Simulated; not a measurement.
# EuAl2Ga2 (I4/mmm): the equilibrium volume, part 4 of 4

At what volume is EuAl2Ga2 (I4/mmm) free of pressure?

DFT r²SCAN, scalar-relativistic, plane waves, PAW (the target; the first runs use scalar-relativistic PBE). The steps go on from the part before.

### 5 Volume 19.942 Å³/atom, shape and atoms relaxed

input.yaml reads:

```yaml
crystal:
  lattice:
    - [-2.13990636, 2.13990636, 5.4435828232]
    - [2.13990636, -2.13990636, 5.4435828232]
    - [2.13990636, 2.13990636, -5.4435828232]
  atoms:
    - { symbol: Al, position: [0.75, 0.25, 0.5] }
    - { symbol: Al, position: [0.25, 0.75, 0.5] }
    - { symbol: Eu, position: [0.0, 0.0, 0.0], spin: 7.54 }
    - { symbol: Ga, position: [0.6141447979, 0.6141447979, 0.0] }
    - { symbol: Ga, position: [0.3858552021, 0.3858552021, 0.0] }
basis:
  ecutwfc: 500
  ecutrho_ratio: 4
kpoints:
  mp_grid: { grid: [10, 10, 10] }
hamiltonian:
  xc: r2scan
scf:
  occupations: { method: gaussian, width: 0.05 }
output:
  forces: true
  stress: true
  eigenvalues: true
  populations: true
magnetization:
  spin_polarized: true
relax:
  f_tol: 0.01
  max_steps: 40
  cell: { stress_tol: 0.1, fix: [volume] }
```

Launch:

```
$ dft run input.yaml --threads 4 --pin off --max-ram 7168MiB --backend cpu --events-out ev --progress --plain --runs-dir out
```

Log:

```text
Warning: where an SCF of this run starts from atoms to list the orders of its open shells, Eu (site 2, from 0) starts with 6.32 μB on its 4f shell and 0.68 μB on its 5d shell, in the place of the 7.54 μB that the deck gives it: its open shells can hold no more by Hund's first rule. To start from spheres of the given moment, type scf.initial_density.shell_occupations: []
Warning: RAYON_NUM_THREADS=4 ignored (pool sized by the plan → 4); use --threads N
basis.fft_grid_basis auto: the FFT boxes are laid along the combinations [[1, 0, 1], [0, 1, 1], [0, 0, 1]] of the cell's own vectors, 4.280, 4.280 and 6.228 Å long. The dense box has 32×32×48 points. Along the cell's own vectors, as sized, it would have 48×48×48, 2.25 times as many. Of the 16 symmetry operations that the crystal satisfies within crystal.symmetry.tolerance (time reversal apart; of a slab, those that keep its plane) the dense box along the cell's own vectors carries 16, and the one as laid loses 12 of those. basis.fft_grid_basis: typed keeps the cell's own vectors: state it where this run's energies or levels are differenced outside the engine with another run's, or held beside a run that keeps those vectors.
Eu: projections on atomic orbitals take those of the free atom [Kr 4d10] 4f7 5s2 5p6 5d0 6s2, of charge +0.00 (hamiltonian.pseudopotentials.projection_atoms); the dataset's partial waves leave at most 1.0e-3 of an orbital's norm unspanned inside its sphere
Engine: dft, aarch64-unknown-linux-gnu
Pseudopotentials: kind: paw
Pseudopotential: Al, paw, valence charge 3, recommended cutoff 500 eV (meta_gga), Al.paw
Pseudopotential: Eu, paw, valence charge 17, recommended cutoff 500 eV (meta_gga), Eu.paw
Pseudopotential: Ga, paw, valence charge 13, recommended cutoff 500 eV (meta_gga), Ga.paw
Functional definition: r2SCAN
  parameter k0 = 0.174
  parameter k1 = 0.065
  parameter a1 = 4.9479
  exchange = r2scan_x(k0 = k0, k1 = k1, a1 = a1)
  correlation = r2scan_c
Crystal: 5 atoms, lattice volume = 99.709 Å³
Basis set: ecut = 500 eV, 2547 PW (Γ), FFT grids on a1+a3, a2+a3, a3, exchange–correlation on 128×128×192 points (64 copies of the dense FFT grid, shifted against one another)
Bands: 34, of which v1, the nominal top of the filled ones, is band 25 counted from 1 (24 counted from 0)
Symmetry: 16 space group operations
Space group: I4/mmm (ITA 139), of the structure as read, at distance tolerance 4.6e-5 Å
Magnetic group: BNS 139.531 (UNI 1191), of the structure as read, at distance tolerance 4.6e-5 Å
k-points: 102 of 1000
Non-local potential: Al, projectors of the file, l = 0: 2, l = 1: 2, l = 2: 1
Non-local potential: Eu, projectors of the file, l = 0: 3, l = 1: 2, l = 2: 2, l = 3: 3
Non-local potential: Ga, projectors of the file, l = 0: 2, l = 1: 2, l = 2: 3, l = 3: 1
PAW form: soft (Blöchl's): semilocal exchange-correlation on the pseudo side does not see the compensation charge
PAW frozen core: Al, regenerated for the run's functional (the file was generated under x = pbe(κ = 0.804, μ = 0.2195149727645171), c = pbe(β = 0.06672455060314922))
PAW frozen core: Eu, regenerated for the run's functional (the file was generated under x = pbe(κ = 0.804, μ = 0.2195149727645171), c = pbe(β = 0.06672455060314922))
PAW frozen core: Ga, regenerated for the run's functional (the file was generated under x = pbe(κ = 0.804, μ = 0.2195149727645171), c = pbe(β = 0.06672455060314922))
PAW one-centre angular grid: Al, 302 points (default); XC on 160 Gauss nodes
PAW one-centre angular grid: Eu, 2702 points (default); XC on 160 Gauss nodes
PAW one-centre angular grid: Ga, 590 points (default); XC on 160 Gauss nodes
Initial density: superposition of atomic densities (chi_scale 0.1, normalization cell)
Starting moments: Σ|m| = 7.54 μB on 1 of 5 sites
Initial wavefunctions: pseudopotential atomic-orbital guess
Functional: x = r2scan, c = r2scan; τ floored in thin density (d = 2e-4 eV/Å³)
iter 1 solved again at ethr=1.47e-3 eV; its pass at ethr=3.10e-3 eV (dr2=7.22e-1 eV) is discarded
SCF iter   1: F=—  HF=-17442.938701 eV  |F-HF|=—  |Δ(HF+E_count)|=         —  Δρ=2.91e-2 (↑2.91e-2 ↓1.96e-2)  dr2=7.29e-1  dr2_τ=4.88e-3  dr2_m=3.67e-1  M=6.936 μB ∫|m|=7.040 μB  β_m=1.00  ethr=1.47e-3  ⟨swp⟩=2.6  Hψ=40793  notcnv=0
Mixer restart at iter 1: flushing history
preconditioner: auto → Kerker (q_TF=auto, 2.424 Å⁻¹)  [metal: Δε(μ)=0.005 eV  Ē_g=14.079 eV  σ=0.050 eV  W_gap=0.06  n_scr=32 (ndim 8)  ℏωp=25.5 eV  f_vac=0.000  D(μ)=2.82/eV (n_scr^D=14)]
spin=Collinear: Kerker preconditioning applied to the charge; magnetization (m = ρ↑ − ρ↓) channel mixes plain (no charge-response kernel on spin).
SCF iter   2: F=—  HF=-17443.368915 eV  |F-HF|=—  |Δ(HF+E_count)|=   4.30e-1  Δρ=1.13e-2 (↑1.12e-2 ↓1.13e-2)  dr2=4.29e-1  dr2_τ=4.78e-3  dr2_m=1.74e-3  M=6.897 μB ∫|m|=7.093 μB  β_m=1.00  ethr=1.47e-3  ⟨swp⟩=3.4  Hψ=14609  notcnv=0  defer=297  κ⁻¹=1.0e0(r=1)
SCF iter   3: F=—  HF=-17443.555431 eV  |F-HF|=—  |Δ(HF+E_count)|=   1.87e-1  Δρ=8.65e-3 (↑8.65e-3 ↓8.51e-3)  dr2=2.54e-1  dr2_τ=9.46e-4  dr2_m=5.60e-4  M=6.924 μB ∫|m|=7.179 μB  β_m=1.00  ethr=8.76e-4  ⟨swp⟩=2.7  Hψ=11473  notcnv=0  defer=303  κ⁻¹=6.9e-2(r=2)
SCF iter   4: F=—  HF=-17443.910422 eV  |F-HF|=—  |Δ(HF+E_count)|=   3.55e-1  Δρ=4.29e-3 (↑4.29e-3 ↓2.47e-3)  dr2=4.70e-2  dr2_τ=2.00e-4  dr2_m=1.76e-3  M=7.056 μB ∫|m|=7.395 μB  β_m=1.00  ethr=5.19e-4  ⟨swp⟩=3.7  Hψ=15175  notcnv=0  defer=341  κ⁻¹=1.0e-2(r=3)
SCF iter   5: F=—  HF=-17443.944683 eV  |F-HF|=—  |Δ(HF+E_count)|=   3.43e-2  Δρ=3.90e-3 (↑3.90e-3 ↓2.33e-3)  dr2=4.54e-2  dr2_τ=1.21e-4  dr2_m=8.24e-4  M=7.076 μB ∫|m|=7.403 μB  β_m=1.00  ethr=9.58e-5  ⟨swp⟩=2.2  Hψ=9758  notcnv=0  defer=427  κ⁻¹=8.6e-4(r=4)
SCF iter   6: F=—  HF=-17443.981733 eV  |F-HF|=—  |Δ(HF+E_count)|=   3.70e-2  Δρ=2.12e-3 (↑2.12e-3 ↓2.08e-3)  dr2=2.19e-2  dr2_τ=1.50e-4  dr2_m=1.24e-4  M=7.076 μB ∫|m|=7.372 μB  β_m=1.00  ethr=9.26e-5  ⟨swp⟩=2.8  Hψ=12787  notcnv=0  defer=428  κ⁻¹=5.7e-4(r=5)
SCF iter   7: F=—  HF=-17444.011236 eV  |F-HF|=—  |Δ(HF+E_count)|=   2.95e-2  Δρ=8.19e-4 (↑8.19e-4 ↓7.22e-4)  dr2=2.84e-3  dr2_τ=2.49e-5  dr2_m=4.81e-5  M=7.085 μB ∫|m|=7.357 μB  β_m=1.00  ethr=4.47e-5  ⟨swp⟩=4.0  Hψ=16153  notcnv=0  defer=462  κ⁻¹=3.3e-4(r=6)
SCF iter   8: F=—  HF=-17444.012505 eV  |F-HF|=—  |Δ(HF+E_count)|=   1.27e-3  Δρ=5.79e-4 (↑5.34e-4 ↓5.79e-4)  dr2=1.17e-3  dr2_τ=9.69e-6  dr2_m=5.70e-5  M=7.090 μB ∫|m|=7.372 μB  β_m=1.00  ethr=5.79e-6  ⟨swp⟩=2.4  Hψ=11984  notcnv=0  defer=482  κ⁻¹=2.2e-4(r=7)
SCF iter   9: F=—  HF=-17444.012877 eV  |F-HF|=—  |Δ(HF+E_count)|=   3.73e-4  Δρ=4.02e-4 (↑4.02e-4 ↓1.64e-4)  dr2=1.89e-4  dr2_τ=9.93e-7  dr2_m=2.94e-5  M=7.089 μB ∫|m|=7.373 μB  β_m=1.00  ethr=2.39e-6  ⟨swp⟩=2.5  Hψ=13395  notcnv=0  defer=499  κ⁻¹=3.2e-5(r=8)
SCF iter  10: F=—  HF=-17444.013118 eV  |F-HF|=—  |Δ(HF+E_count)|=   2.40e-4  Δρ=1.97e-4 (↑1.97e-4 ↓1.06e-4)  dr2=9.31e-5  dr2_τ=3.84e-7  dr2_m=4.96e-6  M=7.088 μB ∫|m|=7.365 μB  β_m=1.00  ethr=3.85e-7  ⟨swp⟩=2.0  Hψ=11058  notcnv=0  defer=497  κ⁻¹=6.6e-5(r=8)
SCF iter  11: F=—  HF=-17444.013228 eV  |F-HF|=—  |Δ(HF+E_count)|=   1.11e-4  Δρ=8.47e-5 (↑8.17e-5 ↓8.47e-5)  dr2=3.92e-5  dr2_τ=1.11e-7  dr2_m=5.31e-7  M=7.085 μB ∫|m|=7.358 μB  β_m=1.00  ethr=1.90e-7  ⟨swp⟩=2.0  Hψ=12100  notcnv=0  defer=501  κ⁻¹=9.7e-6(r=8)
SCF iter  12: F=—  HF=-17444.013252 eV  |F-HF|=—  |Δ(HF+E_count)|=   2.34e-5  Δρ=6.20e-5 (↑6.20e-5 ↓4.81e-5)  dr2=1.31e-5  dr2_τ=2.21e-8  dr2_m=5.03e-7  M=7.084 μB ∫|m|=7.357 μB  β_m=1.00  ethr=8.00e-8  ⟨swp⟩=2.0  Hψ=12007  notcnv=0  defer=506  κ⁻¹=5.1e-5(r=8)
SCF iter  13: F=—  HF=-17444.013254 eV  |F-HF|=—  |Δ(HF+E_count)|=   2.26e-6  Δρ=2.81e-5 (↑2.81e-5 ↓1.63e-5)  dr2=1.06e-6  dr2_τ=8.87e-9  dr2_m=2.54e-7  M=7.084 μB ∫|m|=7.359 μB  β_m=1.00  ethr=2.68e-8  ⟨swp⟩=2.0  Hψ=11781  notcnv=0  defer=505  κ⁻¹=2.1e-5(r=8)
SCF iter  14: F=—  HF=-17444.013257 eV  |F-HF|=—  |Δ(HF+E_count)|=   3.11e-6  Δρ=1.97e-5 (↑1.97e-5 ↓1.45e-5)  dr2=5.68e-7  dr2_τ=4.27e-9  dr2_m=8.20e-8  M=7.084 μB ∫|m|=7.358 μB  β_m=1.00  ethr=2.17e-9  ⟨swp⟩=2.0  Hψ=11962  notcnv=0  defer=505  κ⁻¹=5.6e-6(r=8)
SCF iter  15: F=—  HF=-17444.013259 eV  |F-HF|=—  |Δ(HF+E_count)|=   2.08e-6  Δρ=1.03e-5 (↑1.03e-5 ↓8.75e-6)  dr2=1.74e-7  dr2_τ=1.11e-9  dr2_m=8.55e-9  M=7.084 μB ∫|m|=7.357 μB  β_m=1.00  ethr=1.16e-9  ⟨swp⟩=2.8  Hψ=12462  notcnv=0  defer=503  κ⁻¹=2.3e-5(r=8)
SCF iter  16: F=—  HF=-17444.013259 eV  |F-HF|=—  |Δ(HF+E_count)|=   1.22e-7  Δρ=5.66e-6 (↑5.66e-6 ↓3.85e-6)  dr2=5.45e-8  dr2_τ=4.69e-10  dr2_m=7.79e-9  M=7.084 μB ∫|m|=7.356 μB  β_m=1.00  ethr=3.55e-10  ⟨swp⟩=2.5  Hψ=12149  notcnv=0  defer=504  κ⁻¹=9.4e-6(r=8)
SCF iter  17: F=—  HF=-17444.013259 eV  |F-HF|=—  |Δ(HF+E_count)|=   1.11e-7  Δρ=1.07e-5 (↑1.07e-5 ↓1.59e-6)  dr2=1.25e-7  dr2_τ=3.78e-11  dr2_m=2.50e-8  M=7.084 μB ∫|m|=7.357 μB  β_m=1.00  ethr=1.11e-10  ⟨swp⟩=2.2  Hψ=12015  notcnv=0  defer=503  κ⁻¹=5.4e-5(r=8)
SCF iter  18: F=-17444.013259 eV  HF=-17444.013259 eV  |F-HF|=1.74e-8  |Δ(HF+E_count)|=  8.62e-10  Δρ=4.83e-6 (↑4.83e-6 ↓1.23e-6)  dr2=2.53e-8  dr2_τ=2.24e-11  dr2_m=5.45e-9  M=7.084 μB ∫|m|=7.357 μB  ethr=1.11e-10  ⟨swp⟩=9.9  Hψ=32368  notcnv=0
SCF 1 converged in 18 iterations: F = -17444.013259 eV  dr2 = 2.53e-8
relax step   1: F+E_penalty+E_count = -17444.01325912 eV  Δ(F+E_penalty+E_count) = +0.000e0 eV  max|allowed force component| = 2.617e-2 eV/Å  Δτ_max = 0.0000 Å  P = +0.013 GPa  Ω = 99.709 Å³  fix = [volume]  reactions: volume +0.013 GPa  (18 SCF iters, dr2 threshold 1.00e-7 eV, accepted)
[... 16 lines left out ...]
relax step   2: F+E_penalty+E_count = -17444.01331371 eV  Δ(F+E_penalty+E_count) = -5.460e-5 eV  max|allowed force component| = 4.481e-3 eV/Å  Δτ_max = 0.0018 Å  P = -0.000 GPa  Ω = 99.709 Å³  energy of the carried Pulay correction = +4.451e-16 eV  fix = [volume]  reactions: volume -0.000 GPa  (9 SCF iters, dr2 threshold 4.28e-8 eV, accepted)
[... 15 lines left out ...]
relax step   3: F+E_penalty+E_count = -17444.01331398 eV  Δ(F+E_penalty+E_count) = -2.677e-7 eV  max|allowed force component| = 4.491e-3 eV/Å  Δτ_max = 0.0000 Å  P = +0.000 GPa  Ω = 99.709 Å³  fix = [volume]  reactions: volume +0.000 GPa  stress off target by 1.43e-2 GPa on what of the cell is left free  SCF on the basis re-selected at this cell (its energy is not comparable with the rows above)  (9 SCF iters)
basis re-selected at this cell: Δ(F+E_penalty+E_count) = -2.677e-7 eV, ΔP = +0.000 GPa vs the last step (what re-selecting the basis moved, of the pressure what is left beyond the Pulay correction that the steps carried, after the strain that the cell walked since its last selection, with what the two solves' SCF thresholds leave and, on support functions, any second-order correction that the steps lacked; it is no measure of the basis error at this ecutwfc). This SCF's stress stands 1.43e-2 GPa from its target on what of the cell is left free (relax.cell.stress_tol is 1.00e-1 GPa) and its largest allowed force component is 4.49e-3 eV/Å (relax.f_tol is 1.00e-2 eV/Å): within both
SCF converged after 9 iterations
Stability not checked: this state was not tested for a lower state beside it, because the mixer in use, unlike msr1, does not test its closes by its own steps (another_mixer; see scf.mixing.algorithm and scf.lower_state_search)
Magnetization: 7.0848 μB (28.0424 up, 20.9576 down)
Absolute magnetization: 7.3602 μB (∫|ρ↑−ρ↓|, with the PAW one-centre terms)
Spin contamination: 0.0780 ħ² per cell (⟨S²⟩ above its minimum at these occupations)
Per-site moments (μB) at R_I (Å): [(-0.015479392942008301, 1.0734614535051095), (-0.015479392942008383, 1.0734614535051095), (6.848552054637152, 1.3489791152146389), (-0.01419643032615774, 1.0243623799132926), (-0.014196430326157191, 1.0243623799132926)]
Free energy (F): -17444.013314 eV
Harris-Foulkes:  -17444.013314 eV  (|F-HF|=5.46e-11)
Internal energy: -17444.011299 eV  (E = F + TS)
E sigma→0 (E₀):  -17444.012307 eV
Entropy (-TS):   -0.002015 eV (-0.403 meV/atom)
Fermi energy:    10.480150 eV
--- Per-component energies (eV) ---
  E_band       = -66.783023
  E_kinetic    = 632.184587
  E_local      = -6216.790104  (includes V_loc(G=0)·N_el)
  E_nonlocal   = 1335.263227
  E_hartree    = 2817.084591
  E_xc         = -372.535887
  E_vxc        = -411.874835  (∫ρ·V_xc dr)
  E_paw        = -11352.153883  (= ΣΔE_a)
  E_vpaw       = -1062.034736  (= ΣTr[D̂ρ^β])
  E_aug_tail   = -0.000087  (compensation charges beyond the density's cutoff)
  E_vtau       = 22.300085  (kinetic-family band-sum trace: ∫τ·v_τ [+ j·A + Jᵃ·Aᵃ] dr)
  E_ewald      = -4285.918132
  E_core_change = -1.145612  (= ΣΔE_core)
  E_smearing   = -0.002015  (= −TS)
  E_closure    = -0.000000  (closes the sum)
  Σ components = -17444.013314   (vs F -17444.013314, Δ=0.00e0)
--- Forces (eV/Å), atoms counted from 1 ---
  atom   1  Al     0.00000000    -0.00000000     0.00000000
  atom   2  Al    -0.00000000     0.00000000    -0.00000000
  atom   3  Eu     0.00000000     0.00000000     0.00000000
  atom   4  Ga    -0.00000000    -0.00000000    -0.00449143
  atom   5  Ga     0.00000000    -0.00000000     0.00449143
  max |Σ_I F_I| component: 1.73e-17 eV/Å
--- Stress (GPa, compression-positive) ---
        0.007253       0.000000      -0.000000
        0.000000       0.007253       0.000000
       -0.000000       0.000000      -0.014259
  P = ⅓ Tr σ = 0.0001 GPa (0.001 kbar)
--- Band table (eV; the first three rows and the last of 204) ---
  k-point 0 ↑: bands = ["-32.3960", "-10.6407", "-10.5308", "-10.5308", "-5.2195", "-5.0922", "-5.0922", "-5.0235", "-4.9989", "-4.9912", "-4.9513", "-4.9286", "-4.9286", "-4.8328", "-0.6731", "4.2964", "4.9300", "7.7238", "7.7238", "9.3006", "9.6313", "9.6313", "9.8476", "9.8490", "9.8490", "9.8767", "9.9482", "10.4354", "10.7058", "10.9251", "10.9251", "13.5099", "13.7666", "14.8829"]
[... 3 lines left out ...]
--- Relaxed structure (2 steps of the walk, 2 accepted, 1 SCFs on fresh bases) ---
  F+E_penalty+E_count = -17444.01331398 eV   max|allowed force component| = 4.491e-3 eV/Å   (the final SCF, on the basis selected at the relaxed cell)
  cell:  # Å, volume = 99.7090 Å³
    - [-2.1392583574103035, 2.1392583574103035, 5.44688115320773]
    - [2.1392583574103035, -2.1392583574103035, 5.44688115320773]
    - [2.1392583574103035, 2.1392583574103035, -5.44688115320773]
  atoms:
    - { symbol: Al, position: [0.7500000000000002, 0.25, 0.5000000000000001] }
    - { symbol: Al, position: [0.25, 0.7500000000000002, 0.5000000000000001] }
    - { symbol: Eu, position: [3.983413893749344e-21, 3.983413893749343e-21, 2.334392236328693e-35] }
    - { symbol: Ga, position: [0.6139781954725272, 0.6139781954725272, 1.8419504164722415e-36] }
    - { symbol: Ga, position: [0.38602180452747287, 0.38602180452747287, 1.593259200453252e-36] }
--- Löwdin populations: 5 sites ---
  site symbol       q [e]    m [muB]
     0     Al      2.6826     0.0010
     1     Al      2.6826     0.0010
     2     Eu     16.7805     7.1322
     3     Ga     13.3725    -0.0307
     4     Ga     13.3725    -0.0307
  spilling = 0.002230 (of n_electrons = 49.000000)
```

Run time: 1.8 min. Hardware: 4 threads of Arm Neoverse V2, shared host; peak memory 1.1 GiB.

The steps of the relaxation:

| step | energy from step 1 (meV/atom) | largest force component (eV/Å) | pressure (GPa) | volume (Å³/atom) |
| --- | --- | --- | --- | --- |
| 1 | 0.0 | 0.026 | 0.01 | 19.942 |
| 2 | 0.0 | 0.004 | 0.00 | 19.942 |
| 3 | 0.0 | 0.004 | 0.00 | 19.942 |

Step 1 is the start. Step 3 repeats the geometry before it on a plane-wave basis chosen anew for the final cell, which leaves the energy as it was.

This gives: volume 19.942 Å³/atom, pressure 0.00 GPa, no gap, spin moments in the atoms' spheres Eu 6.85 μB.

### 6 The volume search in one table

| step | level | mesh | relaxed | volume (Å³/atom) | pressure (GPa) |
| --- | --- | --- | --- | --- | --- |
| 2 | PBE | 6×6×6 | all | 20.318 | 0.09 |
| 3 | r²SCAN | 10×10×10 | shape, atoms | 20.318 | -1.19 |
| 4 | r²SCAN | 10×10×10 | shape, atoms | 20.156 | -0.69 |
| 5 | r²SCAN | 10×10×10 | shape, atoms | 19.942 | 0.00 |

The cell before and after:

| cell as typed | before | after | change |
| --- | --- | --- | --- |
| a (Å) | 6.258 | 6.231 | -0.4 % |
| b (Å) | 6.258 | 6.231 | -0.4 % |
| c (Å) | 6.258 | 6.231 | -0.4 % |
| α (°) | 140.08 | 139.84 | -0.24° |
| β (°) | 140.08 | 139.84 | -0.24° |
| γ (°) | 57.73 | 58.10 | +0.37° |
| volume (Å³/atom) | 20.007 | 19.942 | -0.3 % |
| shortest distance (Å) | 2.502 | 2.483 | -0.7 % |
| space group | I4/mmm | I4/mmm | same |

### 7 Outcome

What follows sums up all 4 parts. Changes of volume or cell count from the first structure of part 1.

```
               quantity                                                                       value
                 volume                                                              19.942 Å³/atom
               pressure                                                                    0.00 GPa
      conventional cell  a = 4.279 Å, b = 4.279 Å, c = 10.894 Å, α = 90.00°, β = 90.00°, γ = 90.00°
        gap on the mesh                                                                none (metal)
spin moments in spheres                                                                  Eu 6.85 μB
```

What this shows: Over the 4 runs shown the cell moved from 20.01 to 19.94 Å³/atom, a change of -0.3 %, where the pressure is zero within 0.01 GPa. r²SCAN puts the volume about 2 % below the PBE estimate, which also had a coarser mesh. No U acts on the 4f shell, so its levels can lie too near the Fermi level. Spin–orbit coupling is left out, though the cell holds Eu; it splits the 4f levels.
